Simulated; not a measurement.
# Ir(111) (Fm-3m bulk, slab 7 Å thick) with one Al in place of Ir in a 2 × 2 cell: simulated STM, part 2 of 2

Aim: relax Ir(111) (Fm-3m bulk, slab 7 Å thick) with one Al in place of Ir in a 2 × 2 cell, then simulate its STM images at several biases.

DFT PBE, scalar-relativistic, plane waves, PAW.

## (3) Densities by energy window

The windows are in eV from the zero of bias; a denser mesh resolves them.

Input file input.yaml:

```yaml
crystal:
  lattice:
    - [5.42973156, 0.0, 0.0]
    - [-2.71486578, 4.70228546, 0.0]
    - [0.0, 0.0, 26.6500358979]
  atoms:
    - { symbol: Ir, position: [0.3333333332, 0.1666666668, 0.3752340161] }
    - { symbol: Ir, position: [0.3333333336, 0.6666666671, 0.3752340161] }
    - { symbol: Ir, position: [0.8333333329, 0.1666666668, 0.3752340161] }
    - { symbol: Ir, position: [0.8333333332, 0.6666666671, 0.3752340161] }
    - { symbol: Ir, position: [0.1666666668, 0.3333333336, 0.4584113387] }
    - { symbol: Ir, position: [0.1666666671, 0.8333333339, 0.4584113387] }
    - { symbol: Ir, position: [0.6666666664, 0.3333333336, 0.4584113387] }
    - { symbol: Ir, position: [0.6666666668, 0.8333333339, 0.4584113387] }
    - { symbol: Ir, position: [0.000649627, 0.0003248135, 0.5416888655] }
    - { symbol: Ir, position: [4.0e-10, 0.5000000004, 0.542405617] }
    - { symbol: Ir, position: [0.4996751861, 0.0003248135, 0.5416888655] }
    - { symbol: Ir, position: [0.4996751865, 0.4993503733, 0.5416888655] }
    - { symbol: Al, position: [0.3333333332, 0.1666666668, 0.6285675586] }
    - { symbol: Ir, position: [0.3311784505, 0.6655892256, 0.6239497583] }
    - { symbol: Ir, position: [0.8344107744, 0.1688215499, 0.6239497583] }
    - { symbol: Ir, position: [0.8344107747, 0.6655892256, 0.6239497583] }
basis:
  ecutwfc: 420.0
  fft_grid_basis: typed
kpoints:
  mp_grid: { grid: [12, 12, 1] }
hamiltonian:
  xc: pbe
  pseudopotentials: { kind: paw }
scf:
  occupations: { method: gaussian, width: 0.1 }
output:
  forces: true
  eigenvalues: true
  band_densities:
    - { e_range: [-2.0, -1.0] }
    - { e_range: [-1.0, -0.5] }
    - { e_range: [-0.5, -0.25] }
    - { e_range: [-0.25, 0.0] }
    - { e_range: [0.0, 0.25] }
    - { e_range: [0.25, 0.5] }
    - { e_range: [0.5, 1.0] }
    - { e_range: [1.0, 1.5] }
  band_residual_tolerance: 1.0e-05
  write_potential: true
  elf: true
  write_density: true
  volumetric_format: npy
efield:
  axis: 3
  dipole_correction: true
  ramp_width: 0.04
checkpoint:
  read: start.run
  write: ck
  compress: false
  write_wavefunctions: false
  write_every: 100000
```

Launch:

```bash
dft run input.yaml --threads 4 --pin off --max-ram 8847MiB --backend cpu --events-out ev --progress --plain --runs-dir out
```

What it wrote:

```text
Warning: RAYON_NUM_THREADS=4 ignored (pool sized by the plan → 4); use --threads N
Engine: dft, aarch64-unknown-linux-gnu
Pseudopotentials: kind: paw
Pseudopotential: Ir, paw, valence charge 17, recommended cutoff 420 eV (normal), Ir.paw
Pseudopotential: Al, paw, valence charge 3, recommended cutoff 420 eV (normal), Al.paw
Functional definition: PBE
  parameter kappa = 0.804
  parameter beta = 0.06672455060314922
  exchange = pbe_x(kappa = kappa, mu = beta*pi^2/3)
  correlation = pbe_c(beta = beta)
Crystal: 16 atoms, lattice volume = 680.433 Å³
Basis set: ecut = 420 eV, 13271 PW (Γ), exchange–correlation on 80×80×360 points (8 copies of the dense FFT grid, shifted against one another)
Bands: 155, of which v1, the nominal top of the filled ones, is band 129 counted from 1 (128 counted from 0)
Symmetry: 6 space group operations
Space group: P3m1 (ITA 156), of the structure as read, at distance tolerance 8.8e-5 Å
k-points: 19 of 144 (time reversal used)
Non-local potential: Ir, projectors of the file, l = 0: 3, l = 1: 2, l = 2: 2, l = 3: 1
Non-local potential: Al, projectors of the file, l = 0: 2, l = 1: 2, l = 2: 1
PAW form: soft (Blöchl's): semilocal exchange-correlation on the pseudo side does not see the compensation charge
PAW one-centre angular grid: Ir, 590 points (default); XC on 64 Gauss nodes
PAW one-centre angular grid: Al, 110 points (default); XC on 64 Gauss nodes
Initial density: read from a saved state, or passed on in memory by an earlier SCF of this step, an earlier step, the calling program or the single point that the run made first
Stability of the state it starts from, as read at its close in the unpolarized treatment: not read negative (Ritz values of 1 − χ₀K, real part plus size of imaginary part, from 1.2 to 2.2, by its mixing steps under the symmetry group of the SCF that read it)
Initial wavefunctions: pseudopotential atomic-orbital guess
Functional: x = pbe(κ = 0.804, μ = 0.2195149727645171), c = pbe(β = 0.06672455060314922)
iter 1 solved again at ethr=8.47e-5 eV; its pass at ethr=3.10e-3 eV (dr2=2.18e-1 eV) is discarded
SCF iter   1: F=—  HF=-179561.749719 eV  |F-HF|=—  |Δ(HF+E_count)|=         —  Δρ=1.72e-3  dr2=1.85e-1  ethr=8.47e-5  p=0.039 e·Å  D=1.04e-2 V/Å  ΔV_dip=-0.28 eV  dr2_dipole=3.94e-2  V_vac-E_F(+/−)=5.22/5.50 eV  ⟨swp⟩=3.2  Hψ=18406  notcnv=0
efield: sawtooth ramp at fractional position 0.9800 (handed on by an earlier solve), width 0.0400; the density the first Hamiltonian is built on has a dipole p = 0.039 e·Å; the dipole correction subtracts the counter field D = 1.04e-2 V/Å, which shifts the + side's vacuum level by -0.28 eV against the − side's; the planar-averaged density in the ramp window peaks in size at 1.5e-6 e/Å³
preconditioner: auto → LDOS  [metal: Δε(μ)=0.009 eV  Ē_g=6.090 eV  σ=0.100 eV  W_gap=0.05  n_scr=126 (ndim 8)  ℏωp=16.7 eV  f_vac=0.607  D(μ)=15.95/eV (n_scr^D=94)  β→1.0]
SCF iter   2: F=—  HF=-179561.746777 eV  |F-HF|=—  |Δ(HF+E_count)|=   2.94e-3  Δρ=6.97e-4  dr2=1.82e-2  ethr=7.15e-5  p=0.039 e·Å  D=1.03e-2 V/Å  ΔV_dip=-0.27 eV  dr2_dipole=4.18e-3  V_vac-E_F(+/−)=5.22/5.50 eV  ⟨swp⟩=1.9  Hψ=2986  notcnv=0
SCF iter   3: F=—  HF=-179561.746591 eV  |F-HF|=—  |Δ(HF+E_count)|=   1.85e-4  Δρ=1.10e-4  dr2=2.67e-4  ethr=7.07e-6  p=0.039 e·Å  D=1.04e-2 V/Å  ΔV_dip=-0.28 eV  dr2_dipole=3.61e-5  V_vac-E_F(+/−)=5.23/5.50 eV  ⟨swp⟩=1.8  Hψ=3092  notcnv=0
SCF iter   4: F=—  HF=-179561.746746 eV  |F-HF|=—  |Δ(HF+E_count)|=   1.55e-4  Δρ=2.90e-5  dr2=1.38e-5  ethr=1.03e-7  p=0.039 e·Å  D=1.03e-2 V/Å  ΔV_dip=-0.28 eV  dr2_dipole=5.46e-7  V_vac-E_F(+/−)=5.23/5.50 eV  ⟨swp⟩=2.1  Hψ=5222  notcnv=0
SCF iter   5: F=—  HF=-179561.747524 eV  |F-HF|=—  |Δ(HF+E_count)|=   7.78e-4  Δρ=1.06e-5  dr2=2.33e-6  ethr=5.35e-9  p=0.039 e·Å  D=1.03e-2 V/Å  ΔV_dip=-0.28 eV  dr2_dipole=9.60e-8  V_vac-E_F(+/−)=5.23/5.50 eV  ⟨swp⟩=2.7  Hψ=5882  notcnv=0
SCF iter   6: F=—  HF=-179561.747524 eV  |F-HF|=—  |Δ(HF+E_count)|=   1.26e-8  Δρ=4.07e-6  dr2=4.09e-7  ethr=9.05e-10  p=0.039 e·Å  D=1.03e-2 V/Å  ΔV_dip=-0.28 eV  dr2_dipole=5.64e-8  V_vac-E_F(+/−)=5.23/5.50 eV  ⟨swp⟩=2.4  Hψ=4718  notcnv=0
SCF iter   7: F=-179561.747524 eV  HF=-179561.747524 eV  |F-HF|=9.66e-9  |Δ(HF+E_count)|=   4.32e-8  Δρ=1.31e-6  dr2=5.54e-8  ethr=3.88e-11  p=0.039 e·Å  D=1.03e-2 V/Å  ΔV_dip=-0.28 eV  dr2_dipole=5.15e-9  V_vac-E_F(+/−)=5.23/5.50 eV  ⟨swp⟩=28.6  Hψ=27418  notcnv=0
SCF 1 converged in 7 iterations: F = -179561.747524 eV  dr2 = 5.54e-8
NSCF: frozen V_eff on 18 k-points
efield: sawtooth ramp at fractional position 0.9800 (kept from the solve that this one continues, or follows in the run), width 0.0400; the density the first Hamiltonian is built on has a dipole p = 0.039 e·Å; the dipole correction subtracts the counter field D = 1.03e-2 V/Å, which shifts the + side's vacuum level by -0.28 eV against the − side's; the planar-averaged density in the ramp window peaks in size at 1.4e-6 e/Å³
WARN: The output density's exchange-correlation potential varies sharply where the density is thin. Do not read a vacuum level from v_tot or v_xc, or from such a field of the output density. On a cell that repeats whose density bears no net charge and no dipole along the vacuum's axis use v_es (v_loc + v_h of the components); under efield.dipole_correction with no amplitude use v_es + v_field, which holds any external_charges[].barrier, or the levels of the report's work_function block, which leave it out; under a non-zero efield.amplitude the vacuum is tilted and has no level; on a cell that repeats and bears such a dipole with no correction it is tilted too, and efield.dipole_correction with no amplitude gives each side of its ramp a level where efield: is served; in a cell that repeats whose density bears a net charge (total_charge, or a fill off its count) it is curved and has none; of a slab under crystal.periodic whose density bears no net charge use v_es, which has a level on each side, short of where the two are joined; of another it falls or rises all the way out and has none; of a slab beside external_charges read slab_vacuum_level instead, which it has where they leave it neutral. The grid or the basis barely resolves most such structure, and the values can differ between equally converged runs; as a rule a tighter scf.convergence.dr2_threshold does not remove it. Where the density itself ripples (under the LDA too) a higher basis.ecutwfc lessens it. The files hold the spikes' plane waves up to the density's cutoff. Files: v_tot_of_output_density and the like, and their columns of v_z.tsv (output.write_potential); v_xc_of_output_density and the like, and their columns of v_comp_z.tsv (output.write_potential_components). Measured: with its Gaussian average of σ = 0.25 Å subtracted twice, the exchange-correlation potential is over 0.1 eV at 6 of the grid points where the equally averaged density (valence and model cores) is under 1e-3 e/Å³, and 0.150 eV at the most among them, at an averaged density of 3.7e-9 e/Å³. The input density's (outcome.potential() and, of a run that writes arrays, v_tot and v_xc) is over 0.1 eV, so measured, at 1 points of its own thin density, 0.117 eV at the most. See output.write_potential in the manual, Limitations
SCF converged after 7 iterations
Free energy (F): -179561.747524 eV
Harris-Foulkes:  -179561.747524 eV  (|F-HF|=9.66e-9)
Internal energy: -179561.668312 eV  (E = F + TS)
E sigma→0 (E₀):  -179561.707918 eV
Entropy (-TS):   -0.079212 eV (-4.951 meV/atom)
Fermi energy:    4.619411 eV
Dipole field:    D = 0.010391 V/Å  (p = 0.039074 e·Å, saw-weighted, corrected)
Work function:   Φ+ = 5.2282 eV   Φ− = 5.5051 eV
Levels:          The Fermi level and band energies are counted from a zero that moves with the ramp; work functions are not
--- Per-component energies (eV) ---
  E_band       = -6533.421587
  E_kinetic    = 9349.370021
  E_local      = -505131.970137  (includes V_loc(G=0)·N_el)
  E_nonlocal   = 1103.104698
  E_hartree    = 248071.150887
  E_xc         = -4047.893824
  E_vxc        = -4514.671192  (∫ρ·V_xc dr)
  E_paw        = -138818.382534  (= ΣΔE_a)
  E_vpaw       = -3482.138746  (= ΣTr[D̂ρ^β])
  E_aug_tail   = 0.000828  (compensation charges beyond the density's cutoff)
  E_efield     = 0.000203  (sawtooth field / dipole correction)
  E_vefield    = 0.487220  (∫n·V_field dr)
  E_ewald      = 209912.951544
  E_smearing   = -0.079212  (= −TS)
  E_closure    = -0.000000  (closes the sum)
  Σ components = -179561.747524   (vs F -179561.747524, Δ=0.00e0)
--- Forces (eV/Å), atoms counted from 1 ---
  atom   1  Ir     0.00000000    -0.00000000     0.22313855
  atom   2  Ir     0.00762030     0.00439958     0.15705337
  atom   3  Ir    -0.00000000    -0.00879916     0.15705337
  atom   4  Ir    -0.00762030     0.00439958     0.15705337
  atom   5  Ir     0.08769209    -0.05062905    -0.06561373
  atom   6  Ir    -0.00000000     0.10125810    -0.06561373
  atom   7  Ir    -0.08769209    -0.05062905    -0.06561373
  atom   8  Ir    -0.00000000    -0.00000000    -0.58167932
  atom   9  Ir    -0.03552612    -0.02051102     0.01183322
  atom  10  Ir     0.00000000     0.00000000     0.01030308
  atom  11  Ir     0.03552612    -0.02051102     0.01183322
  atom  12  Ir     0.00000000     0.04102203     0.01183322
  atom  13  Al     0.00000000     0.00000000     0.02249068
  atom  14  Ir     0.00075532     0.00043608     0.00527879
  atom  15  Ir     0.00000000    -0.00087217     0.00527879
  atom  16  Ir    -0.00075532     0.00043608     0.00527879
  max |Σ_I F_I| component: 9.21e-5 eV/Å
--- Band table (eV; the first three rows and the last of 19) ---
  k-point 0: bands = ["-88.2945", "-88.2424", "-88.2032", "-88.1765", "-88.1765", "-88.0723", "-88.0422", "-88.0422", "-87.6720", "-87.6333", "-87.6249", "-87.6249", "-87.3720", "-87.3392", "-87.3392", "-45.4617", "-45.4617", "-45.4291", "-45.3958", "-45.3958", "-45.3524", "-45.3212", "-45.1435", "-45.0892", "-45.0892", "-45.0493", "-44.9848", "-44.9848", "-44.9593", "-44.9032", "-44.8943", "-44.8943", "-44.8642", "-44.8642", "-44.8339", "-44.8243", "-44.8071", "-44.8071", "-44.8005", "-44.8005", "-44.6712", "-44.6712", "-44.6143", "-44.4162", "-44.4162", "-44.4149", "-44.4045", "-44.3798", "-44.3688", "-44.3688", "-44.3127", "-44.3127", "-44.2684", "-44.2684", "-44.2315", "-44.1996", "-44.1996", "-44.0344", "-44.0344", "-43.9819", "-5.8243", "-4.3999", "-3.1420", "-3.1129", "-2.8750", "-2.8750", "-2.8507", "-2.7862", "-2.7651", "-2.7651", "-2.2412", "-2.2412", "-2.1614", "-1.8635", "-1.7836", "-1.7836", "-1.7455", "-1.0113", "-1.0113", "-0.8018", "-0.4046", "-0.4046", "0.3895", "0.5235", "0.5235", "0.6531", "0.6625", "0.8824", "0.8824", "0.9893", "0.9893", "1.0011", "1.0604", "1.0604", "1.2152", "1.3873", "1.3873", "1.6765", "1.6765", "1.7275", "1.8739", "1.8739", "2.2318", "2.4823", "2.4823", "2.5809", "2.8677", "2.8677", "3.0741", "3.2400", "3.2400", "3.6997", "3.6997", "3.7598", "3.8163", "3.8163", "4.1464", "4.1464", "4.2658", "4.5292", "4.5292", "4.5417", "4.5987", "4.5987", "4.7005", "5.1317", "5.1317", "5.2559", "5.3877", "5.4392", "5.4392", "5.6323", "5.6323", "5.6670", "5.7072", "5.7072", "5.8826", "5.8826", "5.9144", "6.2950", "6.2950", "6.3000", "6.5926", "6.8527", "6.8527", "6.9897", "7.7561", "7.8966", "7.8966", "8.2530", "8.2530", "8.3280", "8.7502", "9.5224", "9.8626"]
[... 3 lines left out ...]
--- Band densities, each state counted as filled ---
  window                                       electrons  max residual (eV)  cut levels
  e_range: [-2, -1]                            18.611111             3.3e-9           0
  e_range: [-1, -0.5]                           9.208333             3.2e-9           0
  e_range: [-0.5, -0.25]                        5.347222             3.5e-9           0
  e_range: [-0.25, 0]                           4.222222             6.1e-9           0
  e_range: [0, 0.25]                            4.236111             4.5e-6           0
  e_range: [0.25, 0.5]                          5.000000             3.3e-6           0
  e_range: [0.5, 1]                             9.638889             6.3e-6           0
  e_range: [1, 1.5]                             6.194444             6.7e-6           0
```

It took 3.9 min on 4 threads of Arm Neoverse V1, shared host; peak memory 3.5 GiB.

This gives work function 5.23 eV (top face), 5.51 eV (bottom face); dipole along +c 0.039 e·Å per cell.

band_densities.tsv:

```
# window	n_electrons	max_residual_ev	n_cut_levels
# fermi_ev = 4.619411
# range_zeros_ev = 4.619411
# range_zeros_ev: from where a range's energies are measured, in spin up and in spin down where the run solves two channels
e_range_-2_-1	18.611111	3.323e-9	0
e_range_-1_-0.5	9.208333	3.150e-9	0
e_range_-0.5_-0.25	5.347222	3.462e-9	0
e_range_-0.25_0	4.222222	6.141e-9	0
e_range_0_0.25	4.236111	4.537e-6	0
e_range_0.25_0.5	5.000000	3.329e-6	0
e_range_0.5_1	9.638889	6.298e-6	0
e_range_1_1.5	6.194444	6.655e-6	0
```

## (4) Simulated images

Tersoff–Hamann simulation (s-wave tip); biases are sample biases.

Images at several biases, each described by its contrast.

```tsv
bias	set point (e/Å³)	corrugation	brightest over
−2.00 V	1.7 × 10⁻⁴	15 pm	bridge points between Ir atoms
−1.00 V	1.0 × 10⁻⁴	17 pm	top Ir atoms
−0.50 V	6.2 × 10⁻⁵	17 pm	bridge points between Ir atoms
−0.25 V	3.2 × 10⁻⁵	29 pm	Ir atoms about 2.3 Å below slab's top atoms away from dopant
+0.25 V	2.5 × 10⁻⁵	41 pm	Ir atoms about 2.3 Å below slab's top atoms away from dopant
+0.50 V	5.1 × 10⁻⁵	24 pm	top Ir atoms
+1.00 V	9.9 × 10⁻⁵	22 pm	top Ir atoms
+1.50 V	1.8 × 10⁻⁴	14 pm	top Ir atoms
```

The slab has states at the Fermi level, though not all of them need reach the top face. Its work function (top face) is 5.23 eV.

Constant-current image at a set point of 9.4 × 10⁻⁶ e/Å³, bias −0.25 V (filled states), over one surface cell. Columns run along a, rows up along b; exposed atoms at Al (0.33, 0.17), Ir (0.33, 0.67), Ir (0.83, 0.17), Ir (0.83, 0.67), Ir (1.00, 0.50), Ir (0.00, 0.00), Ir (0.50, 0.00), Ir (0.50, 0.50).

Values in pm, 9 rows by 11 columns:
```
11.45  9.16  8.13  8.13  9.16 11.45 12.98 14.65 15.12 14.65 12.98
15.73 15.42 15.29 15.55 15.73 15.34 14.65 13.78 13.99 14.65 15.57
21.15 21.33 21.31 20.91 19.92 17.14 15.12 13.99 16.08 18.19 20.51
25.49 25.49 24.92 22.61 19.92 15.34 13.65 15.34 19.92 22.61 24.92
26.35 25.49 23.83 19.46 15.73 11.45 11.45 15.73 21.15 23.83 25.97
25.49 22.81 19.57 13.19  9.16  6.98  9.16 15.42 21.33 24.00 25.79
22.62 17.58 12.88  5.70  2.76  3.92  7.91 15.33 21.27 23.59 24.18
17.62 11.04  6.14  0.70  0.00  3.92  8.56 15.66 20.51 21.80 20.51
12.45  6.98  3.86  1.81  2.76  6.98 10.65 15.57 18.19 18.19 15.57
```

The brightest spots lie over the Ir atoms about 2.3 Å below the slab's top atoms away from the dopant; the darkest points are over the Al dopant. The corrugation is 26 pm at a mean tip height of 4.0 Å.

Constant-current image at a set point of 8.3 × 10⁻⁵ e/Å³, bias +0.25 V (empty states), over one surface cell. Columns run along a, rows up along b; exposed atoms at Al (0.33, 0.17), Ir (0.33, 0.67), Ir (0.83, 0.17), Ir (0.83, 0.67), Ir (1.00, 0.50), Ir (0.00, 0.00), Ir (0.50, 0.00), Ir (0.50, 0.50).

Ten even steps from '0' (0.00 pm) to '9' (41.02 pm):
```
3222222222334455555443
4444444444444445444444
5555555555555444455555
7777777776655545556677
8888888777665445667778
9999998887655455778899
9999998876544456788999
9999998775444456789999
9999987653323456889999
9999886542222456889999
9988764321112456889999
9987653210112456889999
8865431000012456889999
7643210000012456888988
6532100000012456788877
4311000000112456777765
3210000000122456777654
2211111112223455655543
```

The brightest spots lie over the Ir atoms about 2.3 Å below the slab's top atoms away from the dopant; the darkest points are over the Al dopant. The corrugation is 41 pm at a mean tip height of 3.0 Å.

## (5) Decay, spin and depth

Decay of the current with height.

Near 4 Å the plane average falls as exp(−2.46 z/Å), a factor of 12 per ångström, which gives an apparent barrier of 5.8 eV (0.952 eV Å² times the slope squared). The vacuum level lies 5.23 eV above zero bias.

Shares of each window's states by atomic plane (%), top plane first:

```
  window (eV)  states  1 AlIr3  2 Ir4  3 Ir4  4 Ir4
     -2 to -1   18.61       24     24     20     31
   -1 to -0.5    9.21       29     19     21     32
-0.5 to -0.25    5.35       33     20     19     27
  -0.25 to +0    4.22       25     22     20     32
  +0 to +0.25    4.24       21     20     25     34
+0.25 to +0.5    5.00       22     24     25     29
   +0.5 to +1    9.64       17     25     31     27
   +1 to +1.5    6.19       20     30     25     25
```

## (6) What came out

The summary covers parts 1 to 2.

| quantity | value |
| --- | --- |
| work function, top face | 5.23 eV |
| gap of the slab on its mesh | none (metal) |
| corrugation at −0.25 V, tip 4.0 Å up | 26 pm |
| corrugation at +0.25 V, tip 3.0 Å up | 41 pm |

What this shows: At −0.25 V the brightest spots lie over the Ir atoms about 2.3 Å below the slab's top atoms away from the dopant; the darkest points are over the Al dopant. At +0.25 V the brightest spots lie over the Ir atoms about 2.3 Å below the slab's top atoms away from the dopant; the darkest points are over the Al dopant. A real tip's own states and forces would change the contrast.
